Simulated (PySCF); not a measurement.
# From one method to the next for SrF⁺, part 2 of 2

PySCF 2.14.0; each run moves one setting of the base script, with the edits that it forces. The steps go on from the part before.

### 6 TDA

Run 4 changes step after the SCF: mp2 → tda; number of roots: none → 8.

File input.py:

```python
from pyscf import gto, scf, tdscf

mol = gto.M(
    atom='Sr 0 0 0; F 0 0 2.255',
    basis='def2-svpd',
    ecp={'Sr': 'def2-svpd'},
    charge=1,
    spin=0,
    symmetry=True,
    verbose=4,
)
mf = scf.RHF(mol)
mf.kernel()
td = tdscf.TDA(mf)
td.nstates = 8
td.kernel()
td.analyze(verbose=3)
mf.dip_moment()
print('orbital energies (hartree):', mf.mo_energy[..., max(0, mol.nelec[1]-3):mol.nelec[0]+3].round(4))
```

Command:

```
OMP_NUM_THREADS=1 python input.py
```

The program printed:

```text
PySCF version 2.14.0

[INPUT] verbose = 4
[INPUT] num. atoms = 2
[INPUT] num. electrons = 18
[INPUT] charge = 1
[INPUT] spin (= nelec alpha-beta = 2S) = 0
[INPUT] symmetry True subgroup None
[INPUT] Mole.unit = angstrom
[INPUT] Symbol           X                Y                Z      unit          X                Y                Z       unit  Magmom
[INPUT]  1 Sr     0.000000000000   0.000000000000   0.000000000000 AA    0.000000000000   0.000000000000   0.000000000000 Bohr   0.0
[INPUT]  2 F      0.000000000000   0.000000000000   2.255000000000 AA    0.000000000000   0.000000000000   4.261332410894 Bohr   0.0

nuclear repulsion = 21.1201547595565
point group symmetry = Coov
symmetry origin: [0.         0.         0.81599982]
symmetry axis x: [1. 0. 0.]
symmetry axis y: [0. 1. 0.]
symmetry axis z: [0. 0. 1.]
num. orbitals of irrep A1 = 19
num. orbitals of irrep E1x = 11
num. orbitals of irrep E1y = 11
num. orbitals of irrep E2x = 4
num. orbitals of irrep E2y = 4
number of shells = 19
number of NR pGTOs = 85
number of NR cGTOs = 49
basis = def2-svpd
ecp = {'Sr': 'def2-svpd'}

******** <class 'pyscf.scf.hf_symm.SymAdaptedRHF'> ********
method = SymAdaptedRHF
initial guess = minao
damping factor = 0
level_shift factor = 0
DIIS = <class 'pyscf.scf.diis.CDIIS'>
diis_start_cycle = 1
diis_space = 8
diis_damp = 0
SCF conv_tol = 1e-09
SCF conv_tol_grad = None
SCF max_cycles = 50
direct_scf = True
direct_scf_tol = 1e-13
Freeze 0 electrons in irreps []
    18 free electrons in irreps A1 E1x E1y E2x E2y
Set gradient conv threshold to 3.16228e-05
Initial guess from minao.
init E= -118.25437783743
HOMO (A1) = -0.397837999763908  LUMO (E1y) = 0.0354415726949369  gap/eV = 11.79014
cycle= 1 E= -129.230984938541  delta_E=  -11  |g|= 1.15  |ddm|= 2.83
HOMO (E1y) = -0.455526889413589  LUMO (A1) = -0.238732277314451  gap/eV = 5.89928
cycle= 2 E= -129.491914190973  delta_E= -0.261  |g|= 0.716  |ddm|= 1.99
HOMO (E1y) = -0.707964537095133  LUMO (A1) = -0.202934584275809  gap/eV = 13.74256
cycle= 3 E= -129.577908665743  delta_E= -0.086  |g|= 0.166  |ddm|= 0.583
HOMO (E1y) = -0.657627013273538  LUMO (A1) = -0.193136122599086  gap/eV = 12.63944
cycle= 4 E= -129.58239922054  delta_E= -0.00449  |g|= 0.0146  |ddm|= 0.0904
HOMO (E1y) = -0.654277811797751  LUMO (A1) = -0.19371158609383  gap/eV = 12.53265
cycle= 5 E= -129.582475744922  delta_E= -7.65e-05  |g|= 0.00215  |ddm|= 0.0233
HOMO (E1y) = -0.654201047497333  LUMO (A1) = -0.193666029701923  gap/eV = 12.53180
cycle= 6 E= -129.582479545134  delta_E= -3.8e-06  |g|= 0.000534  |ddm|= 0.00499
HOMO (E1y) = -0.654310160583839  LUMO (A1) = -0.193650461390583  gap/eV = 12.53519
cycle= 7 E= -129.582479806253  delta_E= -2.61e-07  |g|= 0.000116  |ddm|= 0.00143
HOMO (E1y) = -0.654326898232396  LUMO (A1) = -0.193645980949043  gap/eV = 12.53577
cycle= 8 E= -129.582479819173  delta_E= -1.29e-08  |g|= 2.74e-05  |ddm|= 0.000374
HOMO (E1y) = -0.654336122555524  LUMO (A1) = -0.19364314196358  gap/eV = 12.53609
cycle= 9 E= -129.582479819659  delta_E= -4.86e-10  |g|= 7.01e-06  |ddm|= 5.31e-05
HOMO (E1y) = -0.654334881467111  LUMO (A1) = -0.193643415101992  gap/eV = 12.53605
Extra cycle  E= -129.582479819687  delta_E= -2.79e-11  |g|= 3.03e-06  |ddm|= 1.19e-05
converged SCF energy = -129.582479819687

******** <class 'pyscf.tdscf.rhf.TDA'> for <class 'pyscf.scf.hf_symm.SymAdaptedRHF'> ********
nstates = 8 singlet
deg_eia_thresh = 1.000e-03
wfnsym = None
conv_tol = 1e-05
eigh lindep = 1e-12
eigh level_shift = 0
eigh max_cycle = 100

Excitation energies (eV)
[7.96647709 7.96647709 8.19850156 9.78966724 9.82468722 9.82468722
 9.91667898 9.91667898]

** Singlet excitation energies and oscillator strengths **
Excited State   1:  E1y      7.96648 eV    155.63 nm  f=0.0149
Excited State   2:  E1x      7.96648 eV    155.63 nm  f=0.0149
Excited State   3:   A1      8.19850 eV    151.23 nm  f=0.0128
Excited State   4:  ???      9.78967 eV    126.65 nm  f=0.0000
Excited State   5:  E2y      9.82469 eV    126.20 nm  f=0.0000
Excited State   6:  ???      9.82469 eV    126.20 nm  f=0.0000
Excited State   7:  E1y      9.91668 eV    125.03 nm  f=0.0069
Excited State   8:  E1x      9.91668 eV    125.03 nm  f=0.0069

WARN: System has nonzero charge 1; the dipole moment is origin-dependent.
Location of origin: [0. 0. 0.]

Dipole moment(X, Y, Z, Debye):  0.00000,  0.00000, -8.14564
orbital energies (hartree): [-0.6653 -0.6543 -0.6543 -0.1936 -0.1286 -0.1286]
```

Wall time 1.9 s (1 thread of Intel Xeon Platinum 8375C at 2.90GHz, shared host).

Outcome: E(SCF) = -129.582480 Eh (no change), 9 cycles, excitations 7.97, 7.97, 8.20, 9.79, 9.82 eV.

The absorption lines that the run found.

excitation energy (eV) (relative intensity): 7.97 (100), 8.20 (43), 9.92 (46)

### 7 Pbe0 (RKS)

Run 5 changes functional: none (Hartree–Fock) → pbe0; SCF type: RHF → RKS; step after the SCF: mp2 → analyze.

File input.py:

```python
from pyscf import gto, dft

mol = gto.M(
    atom='Sr 0 0 0; F 0 0 2.255',
    basis='def2-svpd',
    ecp={'Sr': 'def2-svpd'},
    charge=1,
    spin=0,
    symmetry=True,
    verbose=4,
)
mf = dft.RKS(mol, xc='pbe0')
mf.kernel()
mf.mulliken_pop()
mf.dip_moment()
print('orbital energies (hartree):', mf.mo_energy[..., max(0, mol.nelec[1]-3):mol.nelec[0]+3].round(4))
```

Command:

```
OMP_NUM_THREADS=1 python input.py
```

The program printed:

```text
PySCF version 2.14.0

[INPUT] verbose = 4
[INPUT] num. atoms = 2
[INPUT] num. electrons = 18
[INPUT] charge = 1
[INPUT] spin (= nelec alpha-beta = 2S) = 0
[INPUT] symmetry True subgroup None
[INPUT] Mole.unit = angstrom
[INPUT] Symbol           X                Y                Z      unit          X                Y                Z       unit  Magmom
[INPUT]  1 Sr     0.000000000000   0.000000000000   0.000000000000 AA    0.000000000000   0.000000000000   0.000000000000 Bohr   0.0
[INPUT]  2 F      0.000000000000   0.000000000000   2.255000000000 AA    0.000000000000   0.000000000000   4.261332410894 Bohr   0.0

nuclear repulsion = 21.1201547595565
point group symmetry = Coov
symmetry origin: [0.         0.         0.81599982]
symmetry axis x: [1. 0. 0.]
symmetry axis y: [0. 1. 0.]
symmetry axis z: [0. 0. 1.]
num. orbitals of irrep A1 = 19
num. orbitals of irrep E1x = 11
num. orbitals of irrep E1y = 11
num. orbitals of irrep E2x = 4
num. orbitals of irrep E2y = 4
number of shells = 19
number of NR pGTOs = 85
number of NR cGTOs = 49
basis = def2-svpd
ecp = {'Sr': 'def2-svpd'}

******** <class 'pyscf.dft.rks_symm.SymAdaptedRKS'> ********
method = SymAdaptedRKS
initial guess = minao
damping factor = 0
level_shift factor = 0
DIIS = <class 'pyscf.scf.diis.CDIIS'>
diis_start_cycle = 1
diis_space = 8
diis_damp = 0
SCF conv_tol = 1e-09
SCF conv_tol_grad = None
SCF max_cycles = 50
direct_scf = True
direct_scf_tol = 1e-13
XC library pyscf.dft.libxc version 7.0.0
    S. Lehtola, C. Steigemann, M. J.T. Oliveira, and M. A.L. Marques.,  SoftwareX 7, 1–5 (2018)
XC functionals = pbe0
    C. Adamo and V. Barone.,  J. Chem. Phys. 110, 6158 (1999)
    M. Ernzerhof and G. E. Scuseria.,  J. Chem. Phys. 110, 5029 (1999)
radial grids:
    Treutler-Ahlrichs [JCP 102, 346 (1995); DOI:10.1063/1.469408] (M4) radial grids

becke partition: Becke, JCP 88, 2547 (1988); DOI:10.1063/1.454033
pruning grids: <function nwchem_prune>
grids dens level: 3
symmetrized grids: True
atomic radii adjust function: <function treutler_atomic_radii_adjust>
small_rho_cutoff = 0
Freeze 0 electrons in irreps []
    18 free electrons in irreps A1 E1x E1y E2x E2y
Set gradient conv threshold to 3.16228e-05
Initial guess from minao.
tot grids = 36176
init E= -118.442345509011
HOMO (A1) = -0.223472672443318  LUMO (A1) = 0.0181391877765709  gap/eV = 6.57459
cycle= 1 E= -129.385769348251  delta_E= -10.9  |g|= 1.71  |ddm|= 3.29
HOMO (E1y) = -0.402461608578323  LUMO (E2y) = -0.399220268213007  gap/eV = 0.08820
cycle= 2 E= -119.009554869391  delta_E= 10.4  |g|= 4.19  |ddm|= 7.66
HOMO (E1y) = -0.898354617104387  LUMO (A1) = -0.265114584193753  gap/eV = 17.23134
cycle= 3 E= -129.887889428575  delta_E= -10.9  |g|= 1.29  |ddm|=  7.2
HOMO (E1y) = -0.619108402123123  LUMO (A1) = -0.231794120202242  gap/eV = 10.53936
cycle= 4 E= -130.159774403193  delta_E= -0.272  |g|= 0.434  |ddm|= 0.602
HOMO (E1y) = -0.477748666142175  LUMO (A1) = -0.262368361479769  gap/eV = 5.86080
cycle= 5 E= -130.213418899402  delta_E= -0.0536  |g|= 0.054  |ddm|= 0.589
HOMO (E1y) = -0.487265319071768  LUMO (A1) = -0.262212978952718  gap/eV = 6.12399
cycle= 6 E= -130.214020904676  delta_E= -0.000602  |g|= 0.0161  |ddm|= 0.0671
HOMO (E1y) = -0.4859728978607  LUMO (A1) = -0.263004691629156  gap/eV = 6.06727
cycle= 7 E= -130.214087325458  delta_E= -6.64e-05  |g|= 0.00508  |ddm|= 0.0315
HOMO (E1y) = -0.485459491009976  LUMO (A1) = -0.263025205868463  gap/eV = 6.05275
cycle= 8 E= -130.214091936633  delta_E= -4.61e-06  |g|= 0.00116  |ddm|= 0.00371
HOMO (E1y) = -0.485242299569033  LUMO (A1) = -0.263041390217303  gap/eV = 6.04639
cycle= 9 E= -130.214092190792  delta_E= -2.54e-07  |g|= 0.000233  |ddm|= 0.00117
HOMO (E1y) = -0.485202952781981  LUMO (A1) = -0.26305017126429  gap/eV = 6.04509
cycle= 10 E= -130.214092201394  delta_E= -1.06e-08  |g|= 2.58e-05  |ddm|= 0.0002
HOMO (E1y) = -0.485197995310035  LUMO (A1) = -0.263050720885463  gap/eV = 6.04494
cycle= 11 E= -130.214092201528  delta_E= -1.35e-10  |g|= 3.52e-07  |ddm|= 2.03e-05
HOMO (E1y) = -0.485198006933366  LUMO (A1) = -0.263050747123156  gap/eV = 6.04493
Extra cycle  E= -130.214092201528  delta_E= 2.84e-14  |g|= 1.07e-07  |ddm|= 1.57e-06
converged SCF energy = -130.214092201528
 ** Mulliken pop  **
pop of  0 Sr 4s           0.73871
pop of  0 Sr 5s           1.23801
pop of  0 Sr 6s           0.08934
pop of  0 Sr 7s          -0.01306
pop of  0 Sr 4px          1.95940
pop of  0 Sr 4py          1.95940
pop of  0 Sr 4pz          1.96462
pop of  0 Sr 5px          0.04607
pop of  0 Sr 5py          0.04607
pop of  0 Sr 5pz          0.04004
pop of  0 Sr 6px         -0.00434
pop of  0 Sr 6py         -0.00434
pop of  0 Sr 6pz         -0.00566
pop of  0 Sr 7px          0.00053
pop of  0 Sr 7py          0.00053
pop of  0 Sr 7pz          0.00215
pop of  0 Sr 4dxy         0.00000
pop of  0 Sr 4dyz         0.06965
pop of  0 Sr 4dz^2        0.14685
pop of  0 Sr 4dxz         0.06965
pop of  0 Sr 4dx2-y2      0.00000
pop of  0 Sr 5dxy         0.00000
pop of  0 Sr 5dyz        -0.00890
pop of  0 Sr 5dz^2       -0.00115
pop of  0 Sr 5dxz        -0.00890
pop of  0 Sr 5dx2-y2      0.00000
pop of  1 F 1s            1.98994
pop of  1 F 2s            1.12873
pop of  1 F 3s            0.82161
pop of  1 F 4s            0.05682
pop of  1 F 2px           1.10395
pop of  1 F 2py           1.10395
pop of  1 F 2pz           1.08107
pop of  1 F 3px           0.71247
pop of  1 F 3py           0.71247
pop of  1 F 3pz           0.68695
pop of  1 F 4px           0.11593
pop of  1 F 4py           0.11593
pop of  1 F 4pz           0.03398
pop of  1 F 3dxy          0.00000
pop of  1 F 3dyz          0.00028
pop of  1 F 3dz^2         0.00051
pop of  1 F 3dxz          0.00028
pop of  1 F 3dx2-y2       0.00000
pop of  1 F 4dxy          0.00000
pop of  1 F 4dyz          0.00497
pop of  1 F 4dz^2         0.00054
pop of  1 F 4dxz          0.00497
pop of  1 F 4dx2-y2       0.00000
 ** Mulliken atomic charges  **
charge of    0Sr =      1.67533
charge of    1F =     -0.67533

WARN: System has nonzero charge 1; the dipole moment is origin-dependent.
Location of origin: [0. 0. 0.]

Dipole moment(X, Y, Z, Debye):  0.00000,  0.00000, -7.15617
orbital energies (hartree): [-0.4985 -0.4852 -0.4852 -0.2631 -0.2067 -0.2067]
```

Run time: 1.8 s. Hardware: 1 thread of Intel Xeon Platinum 8375C at 2.90GHz, shared host; peak memory 0.18 GiB.

This run: E(SCF) = -130.214092 Eh, 11 cycles.

### 8 Stability test

Run 6 changes step after the SCF: mp2 → stability; point-group symmetry: on → off.

File input.py:

```python
from pyscf import gto, scf

mol = gto.M(
    atom='Sr 0 0 0; F 0 0 2.255',
    basis='def2-svpd',
    ecp={'Sr': 'def2-svpd'},
    charge=1,
    spin=0,
    verbose=4,
)
mf = scf.RHF(mol)
mf.kernel()
mf.stability(internal=True, external=True)
mf.dip_moment()
print('orbital energies (hartree):', mf.mo_energy[..., max(0, mol.nelec[1]-3):mol.nelec[0]+3].round(4))
```

Command:

```
OMP_NUM_THREADS=1 python input.py
```

The program printed:

```text
PySCF version 2.14.0

[INPUT] verbose = 4
[INPUT] num. atoms = 2
[INPUT] num. electrons = 18
[INPUT] charge = 1
[INPUT] spin (= nelec alpha-beta = 2S) = 0
[INPUT] symmetry False subgroup None
[INPUT] Mole.unit = angstrom
[INPUT] Symbol           X                Y                Z      unit          X                Y                Z       unit  Magmom
[INPUT]  1 Sr     0.000000000000   0.000000000000   0.000000000000 AA    0.000000000000   0.000000000000   0.000000000000 Bohr   0.0
[INPUT]  2 F      0.000000000000   0.000000000000   2.255000000000 AA    0.000000000000   0.000000000000   4.261332410894 Bohr   0.0

nuclear repulsion = 21.1201547595565
number of shells = 19
number of NR pGTOs = 85
number of NR cGTOs = 49
basis = def2-svpd
ecp = {'Sr': 'def2-svpd'}

******** <class 'pyscf.scf.hf.RHF'> ********
method = RHF
initial guess = minao
damping factor = 0
level_shift factor = 0
DIIS = <class 'pyscf.scf.diis.CDIIS'>
diis_start_cycle = 1
diis_space = 8
diis_damp = 0
SCF conv_tol = 1e-09
SCF conv_tol_grad = None
SCF max_cycles = 50
direct_scf = True
direct_scf_tol = 1e-13
Set gradient conv threshold to 3.16228e-05
Initial guess from minao.
init E= -118.25437783743
  HOMO = -0.397837999763908  LUMO = 0.0354415726949355  gap/eV = 11.79014
cycle= 1 E= -129.230984938541  delta_E=  -11  |g|= 1.15  |ddm|= 2.83
  HOMO = -0.455526889413583  LUMO = -0.238732277314448  gap/eV = 5.89928
cycle= 2 E= -129.491914190973  delta_E= -0.261  |g|= 0.716  |ddm|= 1.99
  HOMO = -0.707964537095137  LUMO = -0.202934584275805  gap/eV = 13.74256
cycle= 3 E= -129.577908665743  delta_E= -0.086  |g|= 0.166  |ddm|= 0.583
  HOMO = -0.657627013273514  LUMO = -0.193136122599082  gap/eV = 12.63944
cycle= 4 E= -129.58239922054  delta_E= -0.00449  |g|= 0.0146  |ddm|= 0.0904
  HOMO = -0.654277811797739  LUMO = -0.193711586093823  gap/eV = 12.53265
cycle= 5 E= -129.582475744922  delta_E= -7.65e-05  |g|= 0.00215  |ddm|= 0.0233
  HOMO = -0.654201047497319  LUMO = -0.193666029701916  gap/eV = 12.53180
cycle= 6 E= -129.582479545134  delta_E= -3.8e-06  |g|= 0.000534  |ddm|= 0.00499
  HOMO = -0.654310160583825  LUMO = -0.193650461390586  gap/eV = 12.53519
cycle= 7 E= -129.582479806253  delta_E= -2.61e-07  |g|= 0.000116  |ddm|= 0.00143
  HOMO = -0.654326898232411  LUMO = -0.193645980949032  gap/eV = 12.53577
cycle= 8 E= -129.582479819173  delta_E= -1.29e-08  |g|= 2.74e-05  |ddm|= 0.000374
  HOMO = -0.654336122555568  LUMO = -0.19364314196357  gap/eV = 12.53609
cycle= 9 E= -129.582479819659  delta_E= -4.86e-10  |g|= 7.01e-06  |ddm|= 5.31e-05
  HOMO = -0.654334881467064  LUMO = -0.193643415101977  gap/eV = 12.53605
Extra cycle  E= -129.582479819687  delta_E= -2.79e-11  |g|= 3.03e-06  |ddm|= 1.19e-05
converged SCF energy = -129.582479819687
rhf_internal: lowest eigs of H = [1.17378789 1.17379535 1.20227767]
<class 'pyscf.scf.hf.RHF'> wavefunction is stable in the internal stability analysis
rhf_real2complex: lowest eigs of H = [0.28988608 0.28990873 0.29998369]
<class 'pyscf.scf.hf.RHF'> wavefunction is stable in the real -> complex stability analysis
rhf_external: lowest eigs of H = [0.25327524 0.27632773 0.27637526]
<class 'pyscf.scf.hf.RHF'> wavefunction is stable in the RHF/RKS -> UHF/UKS stability analysis

WARN: System has nonzero charge 1; the dipole moment is origin-dependent.
Location of origin: [0. 0. 0.]

Dipole moment(X, Y, Z, Debye): -0.00000,  0.00000, -8.14564
orbital energies (hartree): [-0.6653 -0.6543 -0.6543 -0.1936 -0.1286 -0.1286]
```

It took 1.3 s on 1 thread of Intel Xeon Platinum 8375C at 2.90GHz, shared host.

Result: E(SCF) = -129.582480 Eh (no change), 9 cycles, internal stable; real -> complex stable; RHF/RKS -> UHF/UKS stable.

### 9 Side by side

What follows sums up all 2 parts.

| run | E(SCF) (hartree) | from base (eV) | cycles | gap (eV) | after the SCF |
| --- | --- | --- | --- | --- | --- |
| base | -129.582480 | 0 | 9 | 12.54 | MP2 correlation -7.635 eV, core frozen |
| MP2 | -129.582480 | 0.0000 | 9 | 12.54 | MP2 correlation -7.693 eV |
| gradient | -129.582480 | 0.0000 | 9 | 12.54 | n/a |
| population analysis | -129.582480 | 0.0000 | 9 | 12.54 | n/a |
| TDA | -129.582480 | 0.0000 | 9 | 12.54 | lowest root found 7.97 eV |
| pbe0 (RKS) | -130.214092 | not comparable | 11 | 6.04 | n/a |
| stability test | -129.582480 | 0.0000 | 9 | 12.54 | stable |

Wall time on 1 thread of Intel Xeon Platinum 8375C at 2.90GHz, shared host, start-up included: base 0.9 s; MP2 0.86 s; gradient 1.6 s; population analysis 0.69 s; TDA 1.9 s; pbe0 (RKS) 1.8 s; stability test 1.3 s.

In words: A lower total energy from another functional means nothing by itself.
